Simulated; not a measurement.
**Ni (Fm-3m): all-electron LAPW single point from a Python script**

A script is to give an all-electron LAPW single point; the system is Ni (Fm-3m).

Program: the Python package of the program. Level of theory: DFT PBEsol, all-electron LAPW. These are calculated values, not measurements.

## (1) Starting point

It takes space group Fm-3m (No. 225, cubic). Conventional cell: a = 3.524 Å, b = 3.524 Å, c = 3.524 Å, α = 90.00°, β = 90.00°, γ = 90.00°. Around Ni (site symmetry m-3m) lie 12 Ni at 2.49 Å.

The script holds or builds the structure itself.

## (2) The code

The input, ni.py:

```python
"""All-electron LAPW single point of Ni."""

from collections import Counter
import warnings

import dft as az
import numpy as np
from pymatgen.core import Structure

warnings.simplefilter("ignore", az.DeckWarning)

structure = (
    az.Lattice.of((0.0, 1.761935, 1.761935), (1.761935, 0.0, 1.761935), (1.761935, 1.761935, 0.0))
    .atom("Ni", (0.0, 0.0, 0.0))
    .moments(Ni=1.5)
)

calculation = (
    structure.calculation()
    .functional("PBEsol")
    .kpoints(mesh=(16, 16, 16))
    .occupations(az.OccupationsMethod.METHFESSEL_PAXTON, width=0.2)
    .spin(az.SpinTreatment.COLLINEAR)  # two spin channels
    .scf(tolerance=1e-06)
    .pseudopotentials("all_electron", lapw=True, basis_error=0.001)
    .density_of_states(energy_step=0.05)
)
session = calculation.session()
planned = session.plan(threads=1)
out = planned.execute()
rep = out.report

print("%-22s %14.5f eV" % ("F = E - TS", rep["free_energy_ev"]))
print("%-22s %14.5f eV" % ("E", rep["internal_energy_ev"]))
print("%-22s %14.5f eV" % ("Harris-Foulkes", rep["harris_foulkes_ev"]))
print("%-22s %14.5f eV" % ("Fermi level", rep["fermi_energy_ev"]))

print(f"net moment {rep['magnetization_mub']:.3f} muB, absolute {rep['absolute_magnetization_mub']:.3f} muB")
for index, (site, m) in enumerate(zip(out.lattice.sites, rep["site_moments_mub"])):
    print(f"  {index:2d} {site.symbol:2s} {m:7.3f}")

final = Structure(out.lattice.cell_ang, [s.symbol for s in out.lattice.sites], [s.position_frac for s in out.lattice.sites])
# shortest distances, periodic images included
for index, site in enumerate(final):
    near = final.get_neighbors(site, 4.5)
    edge = 1.15 * min(n.nn_distance for n in near)
    shell = Counter((round(n.nn_distance, 2), n.specie.symbol) for n in near if n.nn_distance < edge)
    print(f"{index:2d} {site.specie.symbol:2s}", ", ".join(f"{count} {symbol} at {d:.2f}" for (d, symbol), count in sorted(shell.items())))

dos = out.density_of_states()
energy = np.asarray(dos.energies_ev) - dos.fermi_ev
states, count = np.asarray(dos.spin_summed_g_bin_mean_per_ev), np.asarray(dos.spin_summed_integrated)
g_fermi = float(np.interp(0.0, energy, states))
print(f"g(E_F) = {g_fermi:.3f} states/eV per cell")
# Sommerfeld coefficient of bare band electrons: pi^2 k_B^2 g / 3
gamma = np.pi ** 2 / 3 * 8.617333e-5 ** 2 * g_fermi * 96485.33e3 / len(out.lattice.sites)
print(f"bare Sommerfeld coefficient {gamma:.2f} mJ/(mol of atoms K^2)")
for low, high in ((-10, -6), (-6, -3), (-3, 0), (0, 3)):
    print(f"states between {low} and {high} eV: {np.interp(high, energy, count) - np.interp(low, energy, count):.3f}")

errors = rep["lapw_basis_errors"]
print(f"estimated basis error {1000 * errors['total_ev_per_atom']:.3f} meV/atom, target {1000 * errors['basis_error_target_ev_per_atom']:.3f}")
for sphere in errors["spheres"]:
    print(f"  {sphere['species']:2s} muffin-tin radius {sphere['muffin_tin_radius_ang']:.3f} A, core shells {sphere['core_shells']}")
```

## (3) The input behind the calls

The package turns the script's settings into the engine's input:

```yaml
crystal:
  lattice:
    - [0.0, 1.761935, 1.761935]
    - [1.761935, 0.0, 1.761935]
    - [1.761935, 1.761935, 0.0]
  atoms:
    - { symbol: Ni, position: [0.0, 0.0, 0.0] }
kpoints:
  mp_grid:
    grid: [16, 16, 16]
hamiltonian:
  xc: pbesol
  pseudopotentials:
    kind: all_electron
    lapw:
      basis_error: 0.001
magnetization:
  spin_polarized: true
  per_species:
    Ni: 1.5
scf:
  convergence:
    dr2_threshold: 1.0e-06
  occupations:
    method: methfessel_paxton
    width: 0.2
output:
  dos:
    de: 0.05
```

## (4) The run

Launch:

```console
$ python ni.py
```

Output:

```text
F = E - TS               -41348.10397 eV
E                        -41348.10182 eV
Harris-Foulkes           -41348.10397 eV
Fermi level                  18.00142 eV
net moment 0.602 muB, absolute 0.690 muB
   0 Ni   0.625
 0 Ni 12 Ni at 2.49
g(E_F) = 1.799 states/eV per cell
bare Sommerfeld coefficient 4.24 mJ/(mol of atoms K^2)
states between -10 and -6 eV: 0.297
states between -6 and -3 eV: 2.643
states between -3 and 0 eV: 7.059
states between 0 and 3 eV: 1.447
estimated basis error 0.203 meV/atom, target 1.000
  Ni muffin-tin radius 1.246 A, core shells 3
```

Wall time 21 s (1 thread of Arm Neoverse V2, shared host); peak memory 0.5 GiB.

Lines on the test bed's own set-up are left out of the output.

## (5) What the engine kept of the run

From the engine's report, whether the script printed it or not:

| item | value |
| --- | --- |
| SCF cycles in all | 10 |
| k-points solved | 145 |
| plane waves | 137 |
| bands | 14 |
| valence electrons | 18 |
| free energy (eV) | -41348.10397 |
| Fermi level (eV) | 18.001 |

## (6) Outcome

```
              quantity                    value
           free energy           -41348.1040 eV
       gap on the mesh                     none
moment, net / absolute  0.60 / 0.69 μB per cell
```

**Reading.** The mesh shows no gap. Caveats:
- The zero of the levels is a convention of the potentials, so an absolute Fermi energy is no work function.
- The density of states is complete only as far up as bands were computed.
